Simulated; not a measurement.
**CH4Ge (triplet): correlated methods under varied settings at a displaced geometry (v1)**

Aim: run CH4Ge (triplet) at one geometry under a spread of methods and options, and see what each costs and gives.

Method: the settings change from run to run; program: unnamed code, Gaussian basis.

17 further runs of the same task are left out: 3 that didn't finish, 14 set aside as unsound or not needed.

**1. What is computed**

The geometry is a PBE0/def2-TZVP stationary point (not a proven minimum) with its atoms shifted at random (size 0.040 Å). No spin-orbit coupling is included. The filled d shell of Ge may be among the frozen orbitals whatever the setting's name suggests; the logs give the count.

6 atoms, charge 0, spin multiplicity 3.

Atoms are counted from 1 here; the program's logs count them from 0.

Bond lengths: Ge1–C2 1.936 Å, Ge1–H3 1.544 Å, Ge1–H4 1.580 Å, C2–H5 1.047 Å, C2–H6 1.129 Å. Angles: C2–Ge1–H3 109.8°, C2–Ge1–H4 109.5°, H3–Ge1–H4 111.4°, Ge1–C2–H5 128.3°, Ge1–C2–H6 122.1°, H5–C2–H6 109.6°.

**2. MP2 on ROHF/cc-pVDZ**

in.yaml

```yaml
crystal:
  periodic: [false, false, false]
  atoms:
    - {symbol: Ge, position_ang: [0.032408, 0.002146, 0.307214]}
    - {symbol: C, position_ang: [-0.060708, -0.013997, -1.626333]}
    - {symbol: H, position_ang: [-0.596813, 1.303202, 0.851613]}
    - {symbol: H, position_ang: [-0.699588, -1.275391, 0.881415]}
    - {symbol: H, position_ang: [0.728944, -0.001322, -2.313658]}
    - {symbol: H, position_ang: [-1.044692, -0.014341, -2.180073]}
basis:
  gaussian: {orbitals: cc-pVDZ}
magnetization: {spin_polarized: false, initial_magnetization: 2}
correlation: {method: mp2, electrons: outside_noble_gas}
```

Command:

```sh
$ dft run in.yaml --threads 1 --pin off --events-out ev --progress --plain --max-ram 2393MiB
```

The log of the run:

```text
Functional definition: HF
  name "HF"
  cite "Fock, Z. Phys. 61, 126 (1930) doi:10.1007/BF01340294"
  parent pbe
  exchange = exact_x
  correlation = 0
631 factors; integrals over basis functions are off by at most 1.3e-3 eV
mean field evaluation 1: about -57562.6459 eV, gradient 1.5e1 eV
mean field evaluation 2: about -57562.6480 eV, gradient 1.5e1 eV
mean field evaluation 4: about -57563.9968 eV, gradient 2.2e0 eV
mean field evaluation 8: about -57564.0218 eV, gradient 5.4e-4 eV
mean field -57564.02184040 eV, -2115.4387843394 hartree, gradient 2.0e-6 eV, S^2 2.000000; 0 other end points of the search recorded, 0 dependent functions left out
mean field evaluation 16: about -57564.1539 eV, gradient 4.5e-1 eV
15 core orbitals not correlated: weight in the atoms' cores, before any rotation towards them, 0.999 or more for the frozen orbitals, at most 0.000 for the correlated occupied ones
reference -57564.02184040 eV, -2115.4387843394 hartree; 7, 5 occupied and 39, 41 virtual orbitals, 631 factors
second order -5.46301313 eV of doubles, -0.08301808 eV of singles
Total energy: -57569.56787161 eV, -2115.6425972272 hartree
```

It took 1.1 s on 1 thread of Arm Neoverse V2, shared host.

**3. MP2 on UHF/cc-pVDZ**

in.yaml: that of step 2 with these lines changed.

```diff
@@ -10,4 +10,5 @@
 basis:
-  gaussian: {orbitals: cc-pVDZ}
-magnetization: {spin_polarized: false, initial_magnetization: 2}
-correlation: {method: mp2, electrons: outside_noble_gas}
+  gaussian: {orbitals: cc-pVDZ, fitting: {mean_field: def2-universal-jkfit}}
+magnetization: {spin_polarized: true, initial_magnetization: 2}
+correlation: {method: mp2, electrons: valence}
+scf: {lower_state_search: full}
```

Same command.

The log of the run (excerpt; [...] marks lines left out):

```text
Functional definition: HF
  name "HF"
  cite "Fock, Z. Phys. 61, 126 (1930) doi:10.1007/BF01340294"
  parent pbe
[...]
413 factors; integrals over basis functions are off by at most 3.9e-1 eV
[...]
mean field -57564.15822071 eV, -2115.4437962233 hartree, gradient 1.3e-6 eV, S^2 2.012804; 8 other end points of the search recorded, 0 dependent functions left out
10 core orbitals not correlated: weight in the atoms' cores, before any rotation towards them, 1.000 or more for the frozen orbitals, at most 0.000 for the correlated occupied ones
reference -57564.15822071 eV, -2115.4437962233 hartree; 12, 10 occupied and 39, 41 virtual orbitals, 413 factors
second order -5.93311857 eV of doubles, -0.00000000 eV of singles
Total energy: -57570.09133928 eV, -2115.6618343090 hartree
```

Run time: 2.6 s. Hardware: 1 thread of Arm Neoverse V2, shared host.

From the report: ⟨S²⟩ of the determinant 2.013 (pure triplet: 2.00).

**4. BCCD(T) on UHF/cc-pVDZ**

in.yaml: that of step 3 with these lines changed.

```diff
@@ -12,3 +12,5 @@
 magnetization: {spin_polarized: true, initial_magnetization: 2}
-correlation: {method: mp2, electrons: valence}
-scf: {lower_state_search: full}
+hamiltonian: {pseudopotentials: {relativity: scalar}}
+correlation: {method: bccd_t, electrons: outside_noble_gas}
+scf: {lower_state_search: off}
+output: {forces: true}
```

Launched as before.

The log of the run (excerpt; [...] marks lines left out):

```text
Functional definition: HF
  name "HF"
  cite "Fock, Z. Phys. 61, 126 (1930) doi:10.1007/BF01340294"
  parent pbe
[...]
413 factors; integrals over basis functions are off by at most 3.9e-1 eV
[...]
mean field -58030.24901734 eV, -2132.5723170719 hartree, gradient 1.4e-6 eV, S^2 2.013160; 0 other end points of the search recorded, 0 dependent functions left out
15 core orbitals not correlated: weight in the atoms' cores, before any rotation towards them, 0.999 or more for the frozen orbitals, at most 0.000 for the correlated occupied ones
reference -58030.24901734 eV, -2132.5723170719 hartree; 7, 5 occupied and 39, 41 virtual orbitals, 413 factors
second order -5.40323224 eV of doubles, -0.00000000 eV of singles
cycle   1  -6.17388383 eV  change   -7.7e-1 eV  update   6.3e-2
[...]
cycle  12  -6.45223704 eV  change    1.2e-6 eV  update   1.3e-6
perturbative correction -0.16179094 eV, -0.0059457072 hartree
[...]
Total energy: -58036.86304532 eV, -2132.8153781169 hartree
Relativity: scalar
Atom 0 at     0.032408     0.002146     0.307214 Å, force    -0.054894    -0.448624     0.102083 eV/Å
Atom 1 at    -0.060708    -0.013997    -1.626333 Å, force    -2.468251    -0.023089     0.286173 eV/Å
Atom 2 at    -0.596813     1.303202     0.851613 Å, force    -0.094858     0.005427     0.116281 eV/Å
Atom 3 at    -0.699588    -1.275391     0.881415 Å, force     0.179099     0.447324    -0.090963 eV/Å
Atom 4 at     0.728944    -0.001322    -2.313658 Å, force     1.948343     0.012352    -1.079748 eV/Å
Atom 5 at    -1.044692    -0.014341    -2.180073 Å, force     0.490561     0.006611     0.666174 eV/Å
Dipole moment:     0.015403     0.011166    -0.097566 e Å
Checks for a lower state left out: starts, cluster_reference, orbital_swaps, neighbouring_geometries, increment
```

It took 6.5 s on 1 thread of Arm Neoverse V2, shared host.

From the report: ⟨S²⟩ of the determinant 2.013 (pure triplet: 2.00); correlation -6.6140 eV; largest double amplitude 0.03.

**5. CISD/cc-pVDZ**

in.yaml: that of step 4 with these lines changed.

```diff
@@ -11,6 +11,3 @@
   gaussian: {orbitals: cc-pVDZ, fitting: {mean_field: def2-universal-jkfit}}
-magnetization: {spin_polarized: true, initial_magnetization: 2}
-hamiltonian: {pseudopotentials: {relativity: scalar}}
-correlation: {method: bccd_t, electrons: outside_noble_gas}
-scf: {lower_state_search: off}
-output: {forces: true}
+magnetization: {spin_polarized: false, initial_magnetization: 2}
+correlation: {active_space: {ras: {orbitals: [5, 2, 39], electrons: 12, max_holes: 2, max_particles: 2}, fixed_orbitals: true}}
```

Same command.

The log of the run:

```text
Functional definition: HF
  name "HF"
  cite "Fock, Z. Phys. 61, 126 (1930) doi:10.1007/BF01340294"
  parent pbe
  exchange = exact_x
  correlation = 0
413 factors; integrals over basis functions are off by at most 3.9e-1 eV
mean field evaluation 1: about -57562.6473 eV, gradient 1.5e1 eV
mean field evaluation 2: about -57563.8236 eV, gradient 6.1e0 eV
mean field evaluation 4: about -57564.0208 eV, gradient 2.4e-1 eV
mean field -57564.02080639 eV, -2115.4387463400 hartree, gradient 2.8e-6 eV, S^2 2.000000; 0 other end points of the search recorded, 0 dependent functions left out
reference -57564.02080639 eV, -2115.4387463400 hartree; 22, 20 occupied and 39, 41 virtual orbitals, 413 factors
state -57570.10369264 eV, -2115.6622882867 hartree
Total energy: -57570.10369264 eV, -2115.6622882867 hartree
```

It took 4.3 s on 1 thread of Arm Neoverse V2, shared host.

From the report: 333,226 determinants.

**6. NEVPT2(2,4)/6-31G**

in.yaml: that of step 5 with these lines changed.

```diff
@@ -10,4 +10,6 @@
 basis:
-  gaussian: {orbitals: cc-pVDZ, fitting: {mean_field: def2-universal-jkfit}}
+  gaussian: {orbitals: 6-31G}
 magnetization: {spin_polarized: false, initial_magnetization: 2}
-correlation: {active_space: {ras: {orbitals: [5, 2, 39], electrons: 12, max_holes: 2, max_particles: 2}, fixed_orbitals: true}}
+correlation: {method: sc_nevpt2, electrons: valence, active_space: {window: {electrons: 2, orbitals: 4}, states: [{multiplicity: 3, weights: [1, 0.5, 1, 0.5]}]}}
+scf: {lower_state_search: full}
+output: {forces: true}
```

Same command.

The log of the run (excerpt; [...] marks lines left out):

```text
Functional definition: HF
  name "HF"
  cite "Fock, Z. Phys. 61, 126 (1930) doi:10.1007/BF01340294"
  parent pbe
[...]
891 factors; integrals over basis functions are off by at most 1.2e-7 eV
[...]
mean field -57555.03391908 eV, -2115.1084843229 hartree, gradient 2.9e-6 eV, S^2 2.000000; 5 other end points of the search recorded, 0 dependent functions left out
reference -57555.03391908 eV, -2115.1084843229 hartree; 22, 20 occupied and 24, 26 virtual orbitals, 891 factors
state -57554.89526469 eV, -2115.1033888682 hartree
state -57548.42410339 eV, -2114.8655780768 hartree
state -57548.07329710 eV, -2114.8526861833 hartree
state -57547.67256910 eV, -2114.8379597011 hartree
state -57554.89526469 eV, -2115.1033888682 hartree; corrected -57562.68031930 eV, -2115.3894843483 hartree
state -57548.42410339 eV, -2114.8655780768 hartree; corrected -57556.77293901 eV, -2115.1723921267 hartree
state -57548.07329710 eV, -2114.8526861833 hartree; corrected -57556.21684153 eV, -2115.1519559213 hartree
state -57547.67256910 eV, -2114.8379597011 hartree; corrected -57555.90253019 eV, -2115.1404051925 hartree
[...]
WARN: the results are in doubt because close orbitals or states may skew the forces
Total energy: -57558.41163181 eV, -2115.2326129764 hartree
Atom 0 at     0.032408     0.002146     0.307214 Å, force    -0.953491    -0.286595     1.253181 eV/Å
Atom 1 at    -0.060708    -0.013997    -1.626333 Å, force    -1.869804    -0.013406    -1.144837 eV/Å
Atom 2 at    -0.596813     1.303202     0.851613 Å, force     0.244678     0.668687     0.242831 eV/Å
Atom 3 at    -0.699588    -1.275391     0.881415 Å, force     0.404280    -0.368408     0.114041 eV/Å
Atom 4 at     0.728944    -0.001322    -2.313658 Å, force     1.926044    -0.016464    -1.159319 eV/Å
Atom 5 at    -1.044692    -0.014341    -2.180073 Å, force     0.248293     0.016185     0.694103 eV/Å
Dipole moment:     0.029089     0.001507    -0.366811 e Å
In doubt: close orbitals or states may skew the forces
```

Wall time 6 s (1 thread of Arm Neoverse V2, shared host).

From the report: 16 determinants; active occupations (of the averaged states) 0.68, 0.65, 0.50, 0.17. Mind the lines of doubt at the end of the log.

**7. CISD/aug-cc-pVDZ**

in.yaml: that of step 6 with these lines changed.

```diff
@@ -10,6 +10,4 @@
 basis:
-  gaussian: {orbitals: 6-31G}
+  gaussian: {orbitals: aug-cc-pVDZ, point_charges: [{charge: -0.50, position_ang: [5.711, 0.951, -0.569]}]}
 magnetization: {spin_polarized: false, initial_magnetization: 2}
-correlation: {method: sc_nevpt2, electrons: valence, active_space: {window: {electrons: 2, orbitals: 4}, states: [{multiplicity: 3, weights: [1, 0.5, 1, 0.5]}]}}
-scf: {lower_state_search: full}
-output: {forces: true}
+correlation: {active_space: {ras: {orbitals: [5, 2, 73], electrons: 12, max_holes: 2, max_particles: 2}, fixed_orbitals: true}}
```

Same command.

The log of the run:

```text
Functional definition: HF
  name "HF"
  cite "Fock, Z. Phys. 61, 126 (1930) doi:10.1007/BF01340294"
  parent pbe
  exchange = exact_x
  correlation = 0
982 factors; integrals over basis functions are off by at most 9.2e-4 eV
mean field evaluation 1: about -57562.0869 eV, gradient 2.0e1 eV
mean field evaluation 2: about -57562.0872 eV, gradient 2.0e1 eV
mean field evaluation 4: about -57564.0741 eV, gradient 2.6e0 eV
mean field evaluation 8: about -57564.1159 eV, gradient 5.8e-4 eV
mean field -57564.11594934 eV, -2115.4422427792 hartree, gradient 1.6e-6 eV, S^2 2.000000; 0 other end points of the search recorded, 0 dependent functions left out
reference -57564.11594934 eV, -2115.4422427792 hartree; 22, 20 occupied and 73, 75 virtual orbitals, 982 factors
state -57570.43644967 eV, -2115.6745168821 hartree
Total energy: -57570.43644967 eV, -2115.6745168821 hartree
```

Run time: 29 s. Hardware: 1 thread of Arm Neoverse V2, shared host; peak memory 0.56 GiB.

From the report: 1,159,800 determinants.

**8. The runs in one table**

Where basis and cores are those of an earlier UCCSDT(Q)/cc-pVDZ run (-57570.7991 eV), and the state is the same kind, the miss against it is given. † marks a result that the program doubts.

| level | correlated | functions | energy (eV) | from UCCSDT(Q) (meV) | time |
| --- | --- | --- | --- | --- | --- |
| MP2 on ROHF/cc-pVDZ | outside noble gas | 61 | -57569.5679 | 1231.2 | 1.1 s |
| MP2 on UHF/cc-pVDZ | valence | 61 | -57570.0913 |  | 2.6 s |
| BCCD(T) on UHF/cc-pVDZ (relativity set) | outside noble gas | 61 | -58036.8630 |  | 6.5 s |
| CISD/cc-pVDZ | outside noble gas | 61 | -57570.1037 | 695.4 | 4.3 s |
| NEVPT2(2,4)/6-31G (mean of several states) † | valence | 46 | -57558.4116 |  | 6 s |
| CISD/aug-cc-pVDZ (beside a point charge) | outside noble gas | 95 | -57570.4364 |  | 29 s |

**9. Results**

```
quantity                                           value
    runs                                               6
quickest                      MP2 on ROHF/cc-pVDZ, 1.1 s
 slowest  CISD/aug-cc-pVDZ (beside a point charge), 29 s
```

**Reading.** Total energies in different bases, with other cores or another treatment of relativity can't be set against each other. CISD/aug-cc-pVDZ (beside a point charge) took 26 times as long as MP2 on ROHF/cc-pVDZ; the jobs differ in more than the method. Among the correlated runs with a miss given, it spans +695 to +1231 meV.
